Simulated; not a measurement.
**CH₄ClFO₂Si: one molecule under many settings**

How do the results and run time of CH₄ClFO₂Si respond when the settings are drawn wide?

The runs use an electronic-structure code, Gaussian basis; the settings change from run to run.

## Step 1: The geometry

The geometry comes from an earlier relaxation with PBE0-D4 in a triple-zeta def2 set; it is a stationary point, not always the lowest conformer.

SMILES `CO[Si](O)(F)Cl`, 10 atoms, charge 0, spin multiplicity 1.

Atoms are counted from 1 here; the program's logs count them from 0.

Bond lengths: C1–O2 1.417 Å, C1–H7 1.093 Å, C1–H8 1.093 Å, C1–H9 1.090 Å, O2–Si3 1.604 Å, Si3–O4 1.620 Å, Si3–F5 1.587 Å, Si3–Cl6 2.024 Å, O4–H10 0.958 Å. Angles: O2–C1–H7 110.8°, O2–C1–H8 111.1°, O2–C1–H9 107.7°, H7–C1–H8 109.3°, H7–C1–H9 108.9°, H8–C1–H9 109.1°, C1–O2–Si3 125.8°, O2–Si3–O4 109.2°, O2–Si3–F5 111.5°, O2–Si3–Cl6 108.0°, O4–Si3–F5 108.8°, O4–Si3–Cl6 112.7°, F5–Si3–Cl6 106.7°, Si3–O4–H10 119.1°.

## Step 2: PBE-QIDH/def2-mTZVP

Set apart from the defaults: coordinates scaled by 1.25.

in.yaml

```yaml
crystal:
  periodic: [false, false, false]
  atoms:
    - {symbol: C, position_ang: [-1.481644, -1.255090, 0.665454]}
    - {symbol: O, position_ang: [-0.637174, 0.270666, 0.972711]}
    - {symbol: Si, position_ang: [0.999798, 0.920018, 0.013826]}
    - {symbol: O, position_ang: [0.694555, 0.799084, -1.984234]}
    - {symbol: F, position_ang: [2.593621, -0.164343, 0.482630]}
    - {symbol: Cl, position_ang: [1.475800, 3.280696, 0.787840]}
    - {symbol: H, position_ang: [-0.725573, -2.318402, 1.072426]}
    - {symbol: H, position_ang: [-1.778282, -1.394190, -0.660897]}
    - {symbol: H, position_ang: [-2.640501, -1.237570, 1.381509]}
    - {symbol: H, position_ang: [1.603274, 1.035256, -2.727641]}
basis:
  gaussian: {orbitals: def2-mTZVP}
hamiltonian: {xc: {name: PBE-QIDH}}
output: {forces: true}
```

Started as:

```bash
$ dft run in.yaml --threads 4 --pin off --events-out ev --progress --plain --max-ram 10444MiB
```

Output, shortened:

```text
Functional definition: PBE-QIDH
  name "PBE-QIDH"
  cite "Brémond, Sancho-García, Pérez-Jiménez & Adamo, J. Chem. Phys. 141, 031101 (2014) doi:10.1063/1.4890314"
  cite "Perdew, Burke & Ernzerhof, Phys. Rev. Lett. 77, 3865 (1996) doi:10.1103/PhysRevLett.77.3865"
[...]
1253 factors; integrals over basis functions are off by at most 1.0e-3 eV
[...]
mean field -28276.80694926 eV, -1039.1534886771 hartree, gradient 9.3e-6 eV, S^2 0.000000; 0 other end points of the search recorded, 0 dependent functions left out
14 core orbitals not correlated: weight in the atoms' cores, before any rotation towards them, 1.000 or more for the frozen orbitals, at most 0.000 for the correlated occupied ones
reference -28276.80696288 eV, -1039.1534891775 hartree; 19, 19 occupied and 109, 109 virtual orbitals, 1253 factors
second order -32.95706210 eV of doubles, -0.00000000 eV of singles
[...]
Total energy: -28287.79265024 eV, -1039.5572057419 hartree
Atom 0 at    -1.481644    -1.255090     0.665454 Å, force    -0.173938    -1.233435    -0.660154 eV/Å
Atom 1 at    -0.637174     0.270666     0.972711 Å, force     1.758400    -1.617093    -2.651036 eV/Å
Atom 2 at     0.999798     0.920018     0.013826 Å, force    -0.034810    -2.006272    -0.649999 eV/Å
Atom 3 at     0.694555     0.799084    -1.984234 Å, force     4.341265     1.240716     1.248357 eV/Å
Atom 4 at     2.593621    -0.164343     0.482630 Å, force    -4.275397     3.000132    -1.251108 eV/Å
Atom 5 at     1.475800     3.280696     0.787840 Å, force    -0.756415    -3.668987    -1.152323 eV/Å
Atom 6 at    -0.725573    -2.318402     1.072426 Å, force    -2.445116     4.034769    -1.375219 eV/Å
Atom 7 at    -1.778282    -1.394190    -0.660897 Å, force     1.212201     0.779805     4.689223 eV/Å
Atom 8 at    -2.640501    -1.237570     1.381509 Å, force     4.319759     0.475265    -2.389560 eV/Å
Atom 9 at     1.603274     1.035256    -2.727641 Å, force    -3.945948    -1.004901     4.191819 eV/Å
Dipole moment:    -0.464048    -0.498532    -0.410064 e Å
```

Run time: 7 s. Hardware: 4 threads of Arm Neoverse V1, shared host.

Largest force 5.844 eV/Å, dipole 3.82 D.

## Step 3: HSE06/x2c-TZVPPall

This run has charge +1, multiplicity 2, a point charge of 0.50 e beside it.

in.yaml

```yaml
crystal:
  periodic: [false, false, false]
  atoms:
    - {symbol: C, position_ang: [-1.185316, -1.004072, 0.532363]}
    - {symbol: O, position_ang: [-0.509739, 0.216533, 0.778169]}
    - {symbol: Si, position_ang: [0.799839, 0.736015, 0.011060]}
    - {symbol: O, position_ang: [0.555644, 0.639267, -1.587387]}
    - {symbol: F, position_ang: [2.074897, -0.131475, 0.386104]}
    - {symbol: Cl, position_ang: [1.180640, 2.624557, 0.630272]}
    - {symbol: H, position_ang: [-0.580458, -1.854722, 0.857941]}
    - {symbol: H, position_ang: [-1.422625, -1.115352, -0.528718]}
    - {symbol: H, position_ang: [-2.112401, -0.990056, 1.105207]}
    - {symbol: H, position_ang: [1.282619, 0.828205, -2.182113]}
basis:
  gaussian: {orbitals: x2c-TZVPPall, point_charges: [{charge: 0.50, position_ang: [5.267, 0.771, 0.242]}]}
total_charge: 1
magnetization: {spin_polarized: true, initial_magnetization: 1}
hamiltonian: {xc: {name: HSE06}}
output: {forces: true}
```

The command is unchanged.

Output:

```text
Functional definition: HSE06
  name "HSE06"
  cite "Heyd, Scuseria & Ernzerhof, J. Chem. Phys. 118, 8207 (2003) doi:10.1063/1.1564060"
  cite "Krukau, Vydrov, Izmaylov & Scuseria, J. Chem. Phys. 125, 224106 (2006) doi:10.1063/1.2404663"
  cite "Heyd & Scuseria, J. Chem. Phys. 120, 7274 (2004) doi:10.1063/1.1668634"
  cite "Ernzerhof & Perdew, J. Chem. Phys. 109, 3313 (1998) doi:10.1063/1.476928"
  cite "Perdew, Burke & Ernzerhof, Phys. Rev. Lett. 77, 3865 (1996) doi:10.1103/PhysRevLett.77.3865"
  parent pbe
  parameter a = 0.25
  parameter omega = 0.11/bohr
  # The whole range is PBE's own exchange, as in plane waves. The composition of these papers is wPBEh.
  exchange = pbe_x - a*pbe_x_sr(omega) + a*exact_x_sr(omega)
  correlation = pbe_c
1480 factors; their error is unknown
105 factors; integrals over basis functions are off by at most 3.5e-7 eV
mean field evaluation 1: about -28334.7089 eV, gradient 7.6e1 eV
mean field evaluation 2: about -28247.2393 eV, gradient 1.6e2 eV
mean field evaluation 4: about -28349.9881 eV, gradient 3.6e1 eV
mean field evaluation 8: about -28355.5709 eV, gradient 1.1e0 eV
mean field evaluation 16: about -28355.6371 eV, gradient 6.0e-2 eV
mean field evaluation 32: about -28355.6372 eV, gradient 1.8e-5 eV
mean field evaluation 64: about -28355.6210 eV, gradient 4.6e-1 eV
mean field -28355.63724078 eV, -1042.0504484574 hartree, gradient 1.4e-5 eV, S^2 0.756091; 9 other end points of the search recorded, 0 dependent functions left out
the calculation of the forces begins
reference -28355.63727713 eV, -1042.0504497932 hartree; 33, 32 occupied and 231, 232 virtual orbitals, 1480 factors
Total energy: -28355.63727713 eV, -1042.0504497932 hartree
Relativity: scalar
Atom 0 at    -1.185316    -1.004072     0.532363 Å, force    -1.211438     1.531986     0.630560 eV/Å
Atom 1 at    -0.509739     0.216533     0.778169 Å, force    -2.113996    -1.955925     0.968660 eV/Å
Atom 2 at     0.799839     0.736015     0.011060 Å, force     3.129221     0.923225    -2.824003 eV/Å
Atom 3 at     0.555644     0.639267    -1.587387 Å, force    -0.240260     0.062033     1.341514 eV/Å
Atom 4 at     2.074897    -0.131475     0.386104 Å, force    -0.638458     0.211241     0.297664 eV/Å
Atom 5 at     1.180640     2.624557     0.630272 Å, force    -0.329528    -0.142005     0.189618 eV/Å
Atom 6 at    -0.580458    -1.854722     0.857941 Å, force     0.618214    -0.407432    -0.039031 eV/Å
Atom 7 at    -1.422625    -1.115352    -0.528718 Å, force     0.454944    -0.161454    -0.487694 eV/Å
Atom 8 at    -2.112401    -0.990056     1.105207 Å, force     0.157739     0.009679     0.188794 eV/Å
Atom 9 at     1.282619     0.828205    -2.182113 Å, force    -0.008000    -0.039100    -0.299727 eV/Å
Dipole moment:    -0.834123    -0.599631    -0.046917 e Å
```

It took 32 s on 4 threads of Arm Neoverse V1, shared host; peak memory 1.2 GiB.

Largest force 4.315 eV/Å, ⟨S²⟩ 0.756.

## Step 4: r2SCANh/aug-cc-pVDZ

Options: charge -1, multiplicity 2, finite nuclei.

Edit in.yaml of step 3 so:

```diff
@@ -14,6 +14,6 @@
 basis:
-  gaussian: {orbitals: x2c-TZVPPall, point_charges: [{charge: 0.50, position_ang: [5.267, 0.771, 0.242]}]}
-total_charge: 1
+  gaussian: {orbitals: aug-cc-pVDZ, nuclear_model: gaussian}
+total_charge: -1
 magnetization: {spin_polarized: true, initial_magnetization: 1}
-hamiltonian: {xc: {name: HSE06}}
+hamiltonian: {xc: {name: r2SCANh}}
 output: {forces: true}
```

The command is unchanged.

Output, shortened:

```text
Functional definition: r2SCANh
  name "r2SCANh"
  cite "Bursch, Neugebauer, Ehlert & Grimme, J. Chem. Phys. 156, 134105 (2022) doi:10.1063/5.0086040"
  cite "Furness, Kaplan, Ning, Perdew & Sun, J. Phys. Chem. Lett. 11, 8208 (2020) doi:10.1021/acs.jpclett.0c02405"
  cite "Furness, Kaplan, Ning, Perdew & Sun, J. Phys. Chem. Lett. 11, 9248 (2020) doi:10.1021/acs.jpclett.0c03077"
  parent r2scan
[...]
1765 factors; integrals over basis functions are off by at most 8.2e-4 eV
[...]
mean field -28313.64462866 eV, -1040.5072484257 hartree, gradient 1.7e-5 eV, S^2 0.750167; 9 other end points of the search recorded, 0 dependent functions left out
[...]
reference -28313.64466450 eV, -1040.5072497427 hartree; 34, 33 occupied and 148, 149 virtual orbitals, 1765 factors
Total energy: -28313.64466450 eV, -1040.5072497427 hartree
Atom 0 at    -1.185316    -1.004072     0.532363 Å, force     0.025506    -0.076156    -0.087930 eV/Å
Atom 1 at    -0.509739     0.216533     0.778169 Å, force    -1.014276     0.014261     0.968422 eV/Å
Atom 2 at     0.799839     0.736015     0.011060 Å, force    -0.031492     0.321422    -0.795615 eV/Å
Atom 3 at     0.555644     0.639267    -1.587387 Å, force    -0.808447    -0.168512    -0.532847 eV/Å
Atom 4 at     2.074897    -0.131475     0.386104 Å, force     1.258842    -0.796617     0.580783 eV/Å
Atom 5 at     1.180640     2.624557     0.630272 Å, force     0.118874     0.791723     0.426272 eV/Å
Atom 6 at    -0.580458    -1.854722     0.857941 Å, force     0.117191    -0.178379     0.048901 eV/Å
Atom 7 at    -1.422625    -1.115352    -0.528718 Å, force    -0.029535    -0.022408    -0.219463 eV/Å
Atom 8 at    -2.112401    -0.990056     1.105207 Å, force    -0.197433    -0.007647     0.126497 eV/Å
Atom 9 at     1.282619     0.828205    -2.182113 Å, force     0.560769     0.122312    -0.515018 eV/Å
Dipole moment:     0.128838     0.627713     0.911729 e Å
```

It took 33 s on 4 threads of Arm Neoverse V1, shared host; peak memory 0.99 GiB.

Largest force 1.599 eV/Å, ⟨S²⟩ 0.750.

## Step 5: wPBEh/pcseg-2

This run has a point charge of 2.00 e beside it.

Edit in.yaml of step 4 so:

```diff
@@ -14,6 +14,4 @@
 basis:
-  gaussian: {orbitals: aug-cc-pVDZ, nuclear_model: gaussian}
-total_charge: -1
-magnetization: {spin_polarized: true, initial_magnetization: 1}
-hamiltonian: {xc: {name: r2SCANh}}
+  gaussian: {orbitals: pcseg-2, point_charges: [{charge: 2.00, position_ang: [5.640, -0.410, -0.042]}]}
+hamiltonian: {xc: {name: wPBEh}}
 output: {forces: true}
```

Same command.

Output, shortened:

```text
Functional definition: wPBEh
  name "wPBEh"
  cite "Heyd, Scuseria & Ernzerhof, J. Chem. Phys. 118, 8207 (2003) doi:10.1063/1.1564060"
  cite "Krukau, Vydrov, Izmaylov & Scuseria, J. Chem. Phys. 125, 224106 (2006) doi:10.1063/1.2404663"
  cite "Heyd & Scuseria, J. Chem. Phys. 120, 7274 (2004) doi:10.1063/1.1668634"
  cite "Ernzerhof & Perdew, J. Chem. Phys. 109, 3313 (1998) doi:10.1063/1.476928"
  cite "Perdew, Burke & Ernzerhof, Phys. Rev. Lett. 77, 3865 (1996) doi:10.1103/PhysRevLett.77.3865"
  parent pbe
[...]
1399 factors; their error is unknown
95 factors; integrals over basis functions are off by at most 3.3e-7 eV
[...]
mean field -28310.35417380 eV, -1040.3863264399 hartree, gradient 5.0e-5 eV, S^2 0.000000; 0 other end points of the search recorded, 0 dependent functions left out
[...]
Atom 0 at    -1.185316    -1.004072     0.532363 Å, force    -0.349883    -0.390790    -0.068684 eV/Å
Atom 1 at    -0.509739     0.216533     0.778169 Å, force     0.995990     0.330034    -0.201317 eV/Å
Atom 2 at     0.799839     0.736015     0.011060 Å, force    -2.663959     0.955078    -0.004993 eV/Å
Atom 3 at     0.555644     0.639267    -1.587387 Å, force     0.721050    -0.164354     0.209522 eV/Å
Atom 4 at     2.074897    -0.131475     0.386104 Å, force     1.748667    -0.671050     0.078068 eV/Å
Atom 5 at     1.180640     2.624557     0.630272 Å, force     0.290429    -0.256739    -0.065831 eV/Å
Atom 6 at    -0.580458    -1.854722     0.857941 Å, force    -0.055664     0.037359     0.023269 eV/Å
Atom 7 at    -1.422625    -1.115352    -0.528718 Å, force    -0.012037     0.032393     0.080566 eV/Å
Atom 8 at    -2.112401    -0.990056     1.105207 Å, force     0.096702    -0.002926    -0.055225 eV/Å
Atom 9 at     1.282619     0.828205    -2.182113 Å, force    -0.351577     0.102798    -0.167051 eV/Å
Dipole moment:    -0.529454    -0.165831    -0.297217 e Å
```

Wall time 5.5 s (4 threads of Arm Neoverse V1, shared host); peak memory 0.75 GiB.

Largest force 2.830 eV/Å, dipole 3.02 D.

(Part 1 of 2 ends here.)
